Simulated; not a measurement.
# Al3Cu: symmetry broken, then relaxed, part 2 of 3

This session takes Al3Cu and sets out to disturb the structure and relax it again and break the symmetry and see whether a relaxation comes back.

DFT r2SCAN, scalar-relativistic, plane waves, PAW.

### Step 5. Relaxing from there

The input, input.yaml:

```yaml
crystal:
  lattice:
    - [3.8891206725, 0.0, 0.0]
    - [0.0, 3.8891206725, 0.0]
    - [0.0, 0.0, 3.8891206725]
  atoms:
    - { symbol: Al, position: [-0.0333102336, 0.4307577927, 0.4931988126] }
    - { symbol: Al, position: [0.4666897664, -0.0692422073, 0.4931988126] }
    - { symbol: Al, position: [0.4666897664, 0.4307577927, -0.0068011874] }
    - { symbol: Cu, position: [0.0999307009, 0.207726622, 0.0204035621] }
basis:
  ecutwfc: 500
kpoints:
  mp_grid: { grid: [10, 10, 10] }
hamiltonian:
  xc: r2scan
scf:
  occupations: { method: gaussian, width: 0.15 }
output:
  forces: true
  stress: true
  eigenvalues: true
relax:
  adjacent_minimum: "off"
  f_tol: 0.01
  max_steps: 80
  cell: { stress_tol: 0.1 }
```

Started as:

```
$ dft run input.yaml --threads 2 --pin off --max-ram 5120MiB --backend cpu --events-out ev --progress --plain --runs-dir out
```

The log of the run:

```text
Warning: RAYON_NUM_THREADS=2 ignored (pool sized by the plan → 2); use --threads N
Engine: dft, aarch64-unknown-linux-gnu
Pseudopotentials: kind: paw
Pseudopotential: Al, paw, valence charge 3, recommended cutoff 500 eV (meta_gga), Al.paw
Pseudopotential: Cu, paw, valence charge 19, recommended cutoff 500 eV (meta_gga), Cu.paw
Functional definition: r2SCAN
  parameter k0 = 0.174
  parameter k1 = 0.065
  parameter a1 = 4.9479
  exchange = r2scan_x(k0 = k0, k1 = k1, a1 = a1)
  correlation = r2scan_c
Crystal: 4 atoms, lattice volume = 58.824 Å³
Basis set: ecut = 500 eV, 1503 PW (Γ), exchange–correlation on 120×120×120 points (64 copies of the dense FFT grid, shifted against one another)
Bands: 18, of which v1, the nominal top of the filled ones, is band 14 counted from 1 (13 counted from 0)
Symmetry: 1 space group operations
Space group: P1 (ITA 1), of the structure as read, at distance tolerance 3.9e-5 Å
k-points: 504 of 1000 (time reversal used)
Non-local potential: Al, projectors of the file, l = 0: 2, l = 1: 2, l = 2: 1
Non-local potential: Cu, projectors of the file, l = 0: 3, l = 1: 2, l = 2: 3, l = 3: 1
PAW form: soft (Blöchl's): semilocal exchange-correlation on the pseudo side does not see the compensation charge
PAW frozen core: Al, regenerated for the run's functional (the file was generated under x = pbe(κ = 0.804, μ = 0.2195149727645171), c = pbe(β = 0.06672455060314922))
PAW frozen core: Cu, regenerated for the run's functional (the file was generated under x = pbe(κ = 0.804, μ = 0.2195149727645171), c = pbe(β = 0.06672455060314922))
PAW one-centre angular grid: Al, 302 points (default); XC on 160 Gauss nodes
PAW one-centre angular grid: Cu, 590 points (default); XC on 160 Gauss nodes
Initial density: superposition of atomic densities (neutral atoms: chi_scale 0, normalization atom), corrected by the library's trained network
Initial wavefunctions: pseudopotential atomic-orbital guess
Functional: x = r2scan, c = r2scan; τ floored in thin density (d = 2e-4 eV/Å³)
SCF iter   1: F=—  HF=-8247.703873 eV  |F-HF|=—  |Δ(HF+E_count)|=         —  Δρ=2.40e-2  dr2=2.17e-1  dr2_τ=5.81e-2  ethr=1.77e-3  ⟨swp⟩=6.1  Hψ=50140  notcnv=0
preconditioner: auto → Kerker (q_TF=auto, 2.411 Å⁻¹)  [metal: Δε(μ)=0.010 eV  Ē_g=8.469 eV  σ=0.150 eV  W_gap=0.04  n_scr=18 (ndim 8)  ℏωp=21.7 eV  f_vac=0.000  D(μ)=1.48/eV (n_scr^D=6)]
SCF iter   2: F=—  HF=-8247.749790 eV  |F-HF|=—  |Δ(HF+E_count)|=   4.59e-2  Δρ=1.09e-2  dr2=3.59e-2  dr2_τ=1.29e-3  ethr=7.74e-4  ⟨swp⟩=2.0  Hψ=19473  notcnv=0  defer=48
SCF iter   3: F=—  HF=-8247.730310 eV  |F-HF|=—  |Δ(HF+E_count)|=   1.95e-2  Δρ=6.58e-3  dr2=2.16e-2  dr2_τ=1.26e-4  ethr=1.28e-4  ⟨swp⟩=2.0  Hψ=18041  notcnv=0  defer=48
SCF iter   4: F=—  HF=-8247.726448 eV  |F-HF|=—  |Δ(HF+E_count)|=   3.86e-3  Δρ=1.15e-3  dr2=1.27e-3  dr2_τ=1.60e-5  ethr=7.70e-5  ⟨swp⟩=1.1  Hψ=13152  notcnv=0  defer=45
SCF iter   5: F=—  HF=-8247.726517 eV  |F-HF|=—  |Δ(HF+E_count)|=   6.95e-5  Δρ=5.17e-4  dr2=2.55e-4  dr2_τ=1.95e-6  ethr=4.54e-6  ⟨swp⟩=2.4  Hψ=14146  notcnv=0  defer=45
SCF iter   6: F=—  HF=-8247.726545 eV  |F-HF|=—  |Δ(HF+E_count)|=   2.78e-5  Δρ=2.66e-4  dr2=4.12e-5  dr2_τ=2.89e-7  ethr=9.12e-7  ⟨swp⟩=2.5  Hψ=13887  notcnv=0  defer=45
SCF iter   7: F=—  HF=-8247.726557 eV  |F-HF|=—  |Δ(HF+E_count)|=   1.19e-5  Δρ=5.16e-5  dr2=1.94e-6  dr2_τ=1.10e-8  ethr=1.47e-7  ⟨swp⟩=2.3  Hψ=13260  notcnv=0  defer=45
SCF iter   8: F=—  HF=-8247.726558 eV  |F-HF|=—  |Δ(HF+E_count)|=   8.79e-7  Δρ=2.26e-5  dr2=2.37e-7  dr2_τ=1.50e-9  ethr=6.93e-9  ⟨swp⟩=2.0  Hψ=14086  notcnv=0  defer=45
SCF iter   9: F=-8247.726558 eV  HF=-8247.726558 eV  |F-HF|=1.50e-9  |Δ(HF+E_count)|=   2.78e-8  Δρ=3.93e-6  dr2=9.33e-9  dr2_τ=7.17e-11  ethr=3.57e-10  ⟨swp⟩=5.1  Hψ=35895  notcnv=0
SCF 1 converged in 9 iterations: F = -8247.726558 eV  dr2 = 9.33e-9
relax step   1: F+E_penalty+E_count = -8247.72655765 eV  Δ(F+E_penalty+E_count) = +0.000e0 eV  max|allowed force component| = 1.316e1 eV/Å  Δτ_max = 0.0000 Å  P = +36.982 GPa  Ω = 58.824 Å³  (9 SCF iters, dr2 threshold 1.00e-7 eV, accepted)
Crystal: 4 atoms, lattice volume = 63.924 Å³
Basis set: ecut = 500 eV, 1635 PW (Γ), exchange–correlation on 120×120×120 points (64 copies of the dense FFT grid, shifted against one another)
Initial density: handed on by an earlier stage of this run
Initial wavefunctions: those handed on with the density
iter 1 solved again at ethr=7.27e-4 eV; its pass at ethr=3.10e-3 eV (dr2=2.04e-1 eV) is discarded
SCF iter   1: F=—  HF=-8249.979958 eV  |F-HF|=—  |Δ(HF+E_count)|=         —  Δρ=1.97e-2  dr2=2.03e-1  dr2_τ=1.45e0  ethr=7.27e-4  ⟨swp⟩=1.0  Hψ=60521  notcnv=0
preconditioner: auto → Kerker (q_TF=auto, 2.378 Å⁻¹)  [metal: Δε(μ)=0.002 eV  Ē_g=7.635 eV  σ=0.150 eV  W_gap=0.01  n_scr=18 (ndim 8)  ℏωp=20.8 eV  f_vac=0.000  D(μ)=1.45/eV (n_scr^D=6)]
SCF iter   2: F=—  HF=-8250.728693 eV  |F-HF|=—  |Δ(HF+E_count)|=   7.49e-1  Δρ=1.88e-2  dr2=1.08e-1  dr2_τ=2.65e-3  ethr=7.27e-4  ⟨swp⟩=2.3  Hψ=18314  notcnv=0
SCF iter   3: F=—  HF=-8250.713697 eV  |F-HF|=—  |Δ(HF+E_count)|=   1.50e-2  Δρ=6.99e-3  dr2=3.23e-2  dr2_τ=3.02e-4  ethr=3.85e-4  ⟨swp⟩=2.0  Hψ=19223  notcnv=0  defer=41
SCF iter   4: F=—  HF=-8250.713923 eV  |F-HF|=—  |Δ(HF+E_count)|=   2.26e-4  Δρ=3.49e-3  dr2=6.18e-3  dr2_τ=1.08e-4  ethr=1.15e-4  ⟨swp⟩=2.6  Hψ=15790  notcnv=0  defer=41
SCF iter   5: F=—  HF=-8250.714892 eV  |F-HF|=—  |Δ(HF+E_count)|=   9.69e-4  Δρ=1.42e-3  dr2=1.45e-3  dr2_τ=9.36e-6  ethr=2.21e-5  ⟨swp⟩=2.4  Hψ=16209  notcnv=0  defer=41
SCF iter   6: F=—  HF=-8250.714716 eV  |F-HF|=—  |Δ(HF+E_count)|=   1.77e-4  Δρ=3.89e-4  dr2=1.52e-4  dr2_τ=2.53e-7  ethr=5.19e-6  ⟨swp⟩=2.6  Hψ=13761  notcnv=0  defer=41
SCF iter   7: F=—  HF=-8250.714714 eV  |F-HF|=—  |Δ(HF+E_count)|=   1.96e-6  Δρ=2.53e-4  dr2=4.12e-5  dr2_τ=2.55e-7  ethr=5.41e-7  ⟨swp⟩=2.7  Hψ=13938  notcnv=0  defer=41
SCF iter   8: F=—  HF=-8250.714708 eV  |F-HF|=—  |Δ(HF+E_count)|=   5.68e-6  Δρ=5.37e-5  dr2=2.55e-6  dr2_τ=9.41e-9  ethr=1.47e-7  ⟨swp⟩=2.1  Hψ=13584  notcnv=0  defer=41
SCF iter   9: F=-8250.714708 eV  HF=-8250.714708 eV  |F-HF|=1.79e-8  |Δ(HF+E_count)|=   1.57e-8  Δρ=1.35e-5  dr2=1.47e-7  dr2_τ=1.17e-9  ethr=1.43e-9  ⟨swp⟩=3.6  Hψ=41863  notcnv=0
SCF 2 converged in 9 iterations: F = -8250.714708 eV  dr2 = 1.47e-7
relax step   2: F+E_penalty+E_count = -8250.71470800 eV  Δ(F+E_penalty+E_count) = -2.988e0 eV  max|allowed force component| = 4.970e0 eV/Å  Δτ_max = 0.1286 Å  P = +12.129 GPa  Ω = 63.924 Å³  energy of the carried Pulay correction = -8.125e-4 eV  (9 SCF iters, dr2 threshold 4.00e-7 eV, accepted)
Crystal: 4 atoms, lattice volume = 64.269 Å³
Basis set: ecut = 500 eV, 1645 PW (Γ), exchange–correlation on 120×120×120 points (64 copies of the dense FFT grid, shifted against one another)
iter 1 solved again at ethr=5.31e-4 eV; its pass at ethr=3.10e-3 eV (dr2=1.49e-1 eV) is discarded
SCF iter   1: F=—  HF=-8251.072952 eV  |F-HF|=—  |Δ(HF+E_count)|=         —  Δρ=2.08e-2  dr2=1.49e-1  dr2_τ=2.82e0  ethr=5.31e-4  ⟨swp⟩=1.3  Hψ=56493  notcnv=0
preconditioner: auto → Kerker (q_TF=auto, 2.375 Å⁻¹)  [metal: Δε(μ)=0.009 eV  Ē_g=7.196 eV  σ=0.150 eV  W_gap=0.04  n_scr=18 (ndim 8)  ℏωp=20.7 eV  f_vac=0.000  D(μ)=1.27/eV (n_scr^D=6)]
SCF iter   2: F=—  HF=-8251.906427 eV  |F-HF|=—  |Δ(HF+E_count)|=   8.33e-1  Δρ=1.28e-2  dr2=6.58e-2  dr2_τ=1.70e-3  ethr=5.30e-4  ⟨swp⟩=2.0  Hψ=18184  notcnv=0
SCF iter   3: F=—  HF=-8251.905738 eV  |F-HF|=—  |Δ(HF+E_count)|=   6.89e-4  Δρ=9.84e-3  dr2=4.53e-2  dr2_τ=2.32e-4  ethr=2.35e-4  ⟨swp⟩=2.9  Hψ=17956  notcnv=0  defer=4
SCF iter   4: F=—  HF=-8251.901195 eV  |F-HF|=—  |Δ(HF+E_count)|=   4.54e-3  Δρ=5.69e-3  dr2=1.37e-2  dr2_τ=2.60e-4  ethr=1.62e-4  ⟨swp⟩=2.6  Hψ=20673  notcnv=0  defer=39
SCF iter   5: F=—  HF=-8251.898956 eV  |F-HF|=—  |Δ(HF+E_count)|=   2.24e-3  Δρ=1.27e-3  dr2=1.26e-3  dr2_τ=1.13e-5  ethr=4.88e-5  ⟨swp⟩=2.1  Hψ=12556  notcnv=0  defer=37
SCF iter   6: F=—  HF=-8251.898798 eV  |F-HF|=—  |Δ(HF+E_count)|=   1.59e-4  Δρ=2.63e-4  dr2=8.23e-5  dr2_τ=2.02e-7  ethr=4.51e-6  ⟨swp⟩=2.5  Hψ=14300  notcnv=0  defer=37
SCF iter   7: F=—  HF=-8251.898796 eV  |F-HF|=—  |Δ(HF+E_count)|=   1.15e-6  Δρ=1.32e-4  dr2=1.40e-5  dr2_τ=4.91e-8  ethr=2.94e-7  ⟨swp⟩=2.1  Hψ=13415  notcnv=0  defer=37
SCF iter   8: F=—  HF=-8251.898797 eV  |F-HF|=—  |Δ(HF+E_count)|=   7.36e-7  Δρ=2.67e-5  dr2=7.62e-7  dr2_τ=3.95e-9  ethr=5.01e-8  ⟨swp⟩=2.0  Hψ=13893  notcnv=0  defer=37
SCF iter   9: F=-8251.898797 eV  HF=-8251.898797 eV  |F-HF|=1.75e-7  |Δ(HF+E_count)|=   8.46e-8  Δρ=2.16e-5  dr2=2.21e-7  dr2_τ=8.19e-10  ethr=1.43e-9  ⟨swp⟩=6.4  Hψ=48948  notcnv=0
SCF 3 converged in 9 iterations: F = -8251.898797 eV  dr2 = 2.21e-7
relax step   3: F+E_penalty+E_count = -8251.89879701 eV  Δ(F+E_penalty+E_count) = -1.184e0 eV  max|allowed force component| = 2.004e0 eV/Å  Δτ_max = 0.1948 Å  P = +2.339 GPa  Ω = 64.269 Å³  energy of the carried Pulay correction = -8.650e-4 eV  (9 SCF iters, dr2 threshold 4.00e-7 eV, accepted)
[... 14 lines left out ...]
relax step   4: F+E_penalty+E_count = -8252.26503389 eV  Δ(F+E_penalty+E_count) = -3.662e-1 eV  max|allowed force component| = 7.269e-1 eV/Å  Δτ_max = 0.1935 Å  P = +0.182 GPa  Ω = 62.285 Å³  energy of the carried Pulay correction = -5.588e-4 eV  (9 SCF iters, dr2 threshold 4.00e-7 eV, accepted)
[... 14 lines left out ...]
relax step   5: F+E_penalty+E_count = -8252.43380755 eV  Δ(F+E_penalty+E_count) = -1.688e-1 eV  max|allowed force component| = 6.409e-1 eV/Å  Δτ_max = 0.1540 Å  P = +1.823 GPa  Ω = 59.289 Å³  energy of the carried Pulay correction = -7.698e-5 eV  (9 SCF iters, dr2 threshold 4.00e-7 eV, accepted)
[... 14 lines left out ...]
relax step   6: F+E_penalty+E_count = -8252.57553959 eV  Δ(F+E_penalty+E_count) = -1.417e-1 eV  max|allowed force component| = 2.453e-1 eV/Å  Δτ_max = 0.2000 Å  P = +0.208 GPa  Ω = 58.883 Å³  energy of the carried Pulay correction = -9.869e-6 eV  (9 SCF iters, dr2 threshold 4.00e-7 eV, accepted)
[... 12 lines left out ...]
relax step   7: F+E_penalty+E_count = -8252.59421553 eV  Δ(F+E_penalty+E_count) = -1.868e-2 eV  max|allowed force component| = 1.087e-2 eV/Å  Δτ_max = 0.0835 Å  P = +0.020 GPa  Ω = 58.825 Å³  energy of the carried Pulay correction = -2.552e-7 eV  (8 SCF iters, dr2 threshold 4.00e-7 eV, accepted)
[... 10 lines left out ...]
relax step   8: F+E_penalty+E_count = -8252.59448227 eV  Δ(F+E_penalty+E_count) = -2.667e-4 eV  max|allowed force component| = 5.383e-4 eV/Å  Δτ_max = 0.0040 Å  P = -0.006 GPa  Ω = 58.839 Å³  energy of the carried Pulay correction = -2.451e-6 eV  (6 SCF iters, dr2 threshold 2.88e-7 eV, accepted)
Initial wavefunctions: pseudopotential atomic-orbital guess (no wavefunctions were taken with the density)
iter 1 solved again at ethr=1.20e-7 eV; its pass at ethr=3.10e-3 eV (dr2=3.36e-5 eV) is discarded
SCF iter   1: F=—  HF=-8252.594488 eV  |F-HF|=—  |Δ(HF+E_count)|=         —  Δρ=1.12e-5  dr2=6.03e-8  dr2_τ=4.65e-10  ethr=1.20e-7  ⟨swp⟩=2.9  Hψ=69789  notcnv=0
preconditioner: auto → Kerker (q_TF=auto, 2.411 Å⁻¹)  [metal: Δε(μ)=0.107 eV  Ē_g=7.288 eV  σ=0.150 eV  W_gap=0.36  n_scr=18 (ndim 8)  ℏωp=21.6 eV  f_vac=0.000  D(μ)=0.95/eV (n_scr^D=6)]
SCF iter   2: F=—  HF=-8252.594485 eV  |F-HF|=—  |Δ(HF+E_count)|=   2.35e-6  Δρ=1.38e-5  dr2=7.68e-8  dr2_τ=4.64e-10  ethr=2.15e-10  ⟨swp⟩=2.0  Hψ=15655  notcnv=0
SCF iter   3: F=—  HF=-8252.594485 eV  |F-HF|=—  |Δ(HF+E_count)|=   1.24e-8  Δρ=3.51e-6  dr2=9.04e-9  dr2_τ=7.47e-11  ethr=2.15e-10  ⟨swp⟩=2.0  Hψ=12570  notcnv=0
SCF iter   4: F=—  HF=-8252.594485 eV  |F-HF|=—  |Δ(HF+E_count)|=   1.80e-9  Δρ=7.15e-7  dr2=4.14e-10  dr2_τ=3.17e-12  ethr=3.23e-11  ⟨swp⟩=2.7  Hψ=15622  notcnv=0
SCF iter   5: F=-8252.594485 eV  HF=-8252.594485 eV  |F-HF|=9.28e-11  |Δ(HF+E_count)|=  2.18e-11  Δρ=5.25e-7  dr2=1.06e-10  dr2_τ=4.20e-13  ethr=1.00e-12  ⟨swp⟩=4.1  Hψ=30850  notcnv=0
SCF 9 converged in 5 iterations: F = -8252.594485 eV  dr2 = 1.06e-10
relax step   9: F+E_penalty+E_count = -8252.59448540 eV  Δ(F+E_penalty+E_count) = -3.129e-6 eV  max|allowed force component| = 5.509e-4 eV/Å  Δτ_max = 0.0000 Å  P = -0.010 GPa  Ω = 58.839 Å³  stress off target by 8.96e-2 GPa  SCF on the basis re-selected at this cell (its energy is not comparable with the rows above)  (5 SCF iters)
basis re-selected at this cell: Δ(F+E_penalty+E_count) = -3.129e-6 eV, ΔP = -0.004 GPa vs the last step (what re-selecting the basis moved, of the pressure what is left beyond the Pulay correction that the steps carried, after the strain that the cell walked since its last selection, with what the two solves' SCF thresholds leave and, on support functions, any second-order correction that the steps lacked; it is no measure of the basis error at this ecutwfc). This SCF's stress stands 8.96e-2 GPa from its target on what of the cell is left free (relax.cell.stress_tol is 1.00e-1 GPa) and its largest allowed force component is 5.51e-4 eV/Å (relax.f_tol is 1.00e-2 eV/Å): within both
SCF converged after 5 iterations
Free energy (F): -8252.594485 eV
Harris-Foulkes:  -8252.594485 eV  (|F-HF|=9.28e-11)
Internal energy: -8252.583854 eV  (E = F + TS)
E sigma→0 (E₀):  -8252.589170 eV
Entropy (-TS):   -0.010631 eV (-2.658 meV/atom)
Fermi energy:    10.309337 eV
--- Per-component energies (eV) ---
  E_band       = -472.716216
  E_kinetic    = 370.473992
  E_local      = -6018.157394  (includes V_loc(G=0)·N_el)
  E_nonlocal   = 422.253027
  E_hartree    = 2729.009131
  E_xc         = -194.872740
  E_vxc        = -219.870477  (∫ρ·V_xc dr)
  E_paw        = -3095.952735  (= ΣΔE_a)
  E_vpaw       = -498.434494  (= ΣTr[D̂ρ^β])
  E_aug_tail   = 0.000143  (compensation charges beyond the density's cutoff)
  E_vtau       = 12.999701  (kinetic-family band-sum trace: ∫τ·v_τ [+ j·A + Jᵃ·Aᵃ] dr)
  E_ewald      = -2464.855847
  E_core_change = -0.481432  (= ΣΔE_core)
  E_smearing   = -0.010631  (= −TS)
  E_closure    = -0.000000  (closes the sum)
  Σ components = -8252.594485   (vs F -8252.594485, Δ=0.00e0)
--- Forces (eV/Å), atoms counted from 1 ---
  atom   1  Al    -0.00042623     0.00001103    -0.00021032
  atom   2  Al     0.00055042     0.00024115    -0.00002482
  atom   3  Al     0.00040668    -0.00006910     0.00039497
  atom   4  Cu    -0.00053298    -0.00018254    -0.00015978
  max |Σ_I F_I| component: 2.12e-6 eV/Å
--- Stress (GPa, compression-positive) ---
       -0.081028      -0.028222      -0.007134
       -0.028222       0.008430      -0.003153
       -0.007134      -0.003153       0.042235
  P = ⅓ Tr σ = -0.0101 GPa (-0.101 kbar)
--- Band table (eV; the first three rows and the last of 504) ---
  k-point 0: bands = ["-106.9896", "-62.8025", "-62.8022", "-62.8021", "-1.6768", "5.7737", "5.7756", "6.5537", "6.5538", "6.5541", "7.6507", "7.6599", "7.6633", "9.6309", "10.9520", "10.9610", "17.2669", "17.2746"]
  k-point 1: bands = ["-106.9896", "-62.8025", "-62.8022", "-62.8021", "-1.5727", "5.5367", "5.7958", "6.4805", "6.4812", "6.5574", "7.0419", "7.8191", "7.8278", "10.0100", "11.0156", "11.6916", "15.9003", "15.9082"]
  k-point 2: bands = ["-106.9896", "-62.8025", "-62.8023", "-62.8021", "-1.2617", "4.5597", "5.8535", "6.3399", "6.3410", "6.5668", "6.6587", "8.2466", "8.2548", "10.2896", "11.2083", "13.5017", "14.3266", "14.3348"]
  k-point 503: bands = ["-106.9896", "-62.8026", "-62.8024", "-62.8022", "4.7363", "4.7390", "4.7402", "4.8503", "5.9204", "5.9238", "5.9247", "6.7824", "6.7831", "7.7222", "8.3982", "8.3994", "8.4023", "23.1824"]
--- Relaxed structure (8 steps of the walk, 8 accepted, 1 SCFs on fresh bases) ---
  F+E_penalty+E_count = -8252.59448540 eV   max|allowed force component| = 5.509e-4 eV/Å   (the final SCF, on the basis selected at the relaxed cell)
  cell:  # Å, volume = 58.8387 Å³
    - [3.8910569120926595, 0.0009841812396341725, 0.00024743154991478796]
    - [0.0009841812396341725, 3.88902612595426, 0.000107638272932004]
    - [0.00024743154991478796, 0.000107638272932004, 3.888254618834503]
  atoms:
    - { symbol: Al, position: [-6.137677213597238e-6, 0.4999946180793265, 0.5000028948978954] }
    - { symbol: Al, position: [0.4999778892949391, -1.205706031006255e-5, 0.49999377538467965] }
    - { symbol: Al, position: [0.4999848766641938, 0.49999834585933495, -1.5196228108933562e-5] }
    - { symbol: Cu, position: [4.337181808061103e-5, 1.909322164874453e-5, 1.8525845533961473e-5] }
```

Wall time 10 min (2 threads of Arm Neoverse V2, shared host); peak memory 1.1 GiB.

Step by step:

| step | E - E(step 1) (eV/cell) | largest force component (eV/Å) | pressure (GPa) | volume (Å³) |
| --- | --- | --- | --- | --- |
| 1 | 0.0000 | 13.1649 | 36.98 | 58.82 |
| 2 | -2.9881 | 4.9701 | 12.13 | 63.92 |
| 3 | -4.1722 | 2.0041 | 2.34 | 64.27 |
| 4 | -4.5385 | 0.7269 | 0.18 | 62.28 |
| 5 | -4.7072 | 0.6409 | 1.82 | 59.29 |
| 6 | -4.8490 | 0.2453 | 0.21 | 58.88 |
| 7 | -4.8677 | 0.0109 | 0.02 | 58.83 |
| 8 | -4.8679 | 0.0005 | -0.01 | 58.84 |
| 9 | -4.8679 | 0.0006 | -0.01 | 58.84 |

Step 1 is the start. Step 9 repeats the geometry before it on a plane-wave basis chosen anew for that cell, so its energy need not be comparable with the rows above.

|  | before | after | change |
| --- | --- | --- | --- |
| a (Å) | 3.889 | 3.891 | 0.0 % |
| b (Å) | 3.889 | 3.889 | 0.0 % |
| c (Å) | 3.889 | 3.888 | 0.0 % |
| γ (°) | 90.00 | 89.97 | 0.0 % |
| volume (Å³/atom) | 14.71 | 14.71 | 0.0 % |
| shortest distance (Å) | 1.673 | 2.750 | +64.4 % |
| space group (0.01 Å) | P1 | Pm-3m | changed |

### Step 6. Breaking the symmetry

All atoms moved at random, sigma 0.15 Å a component, cell strained at random, sigma 0.06. Displacements in the unstrained cell, with the mean shift removed:

```csv
atom,ux (Å),uy (Å),uz (Å)
Al1,-0.114,0.002,0.117
Al2,-0.036,0.019,-0.020
Al3,0.151,0.024,-0.060
Cu4,-0.001,-0.045,-0.037
```

Strain (xx, yy, zz, yz, xz, xy; engineering shear): (0.0321, 0.0252, -0.0522, -0.0740, 0.0520, -0.0135).

[end of part 2 of 3]
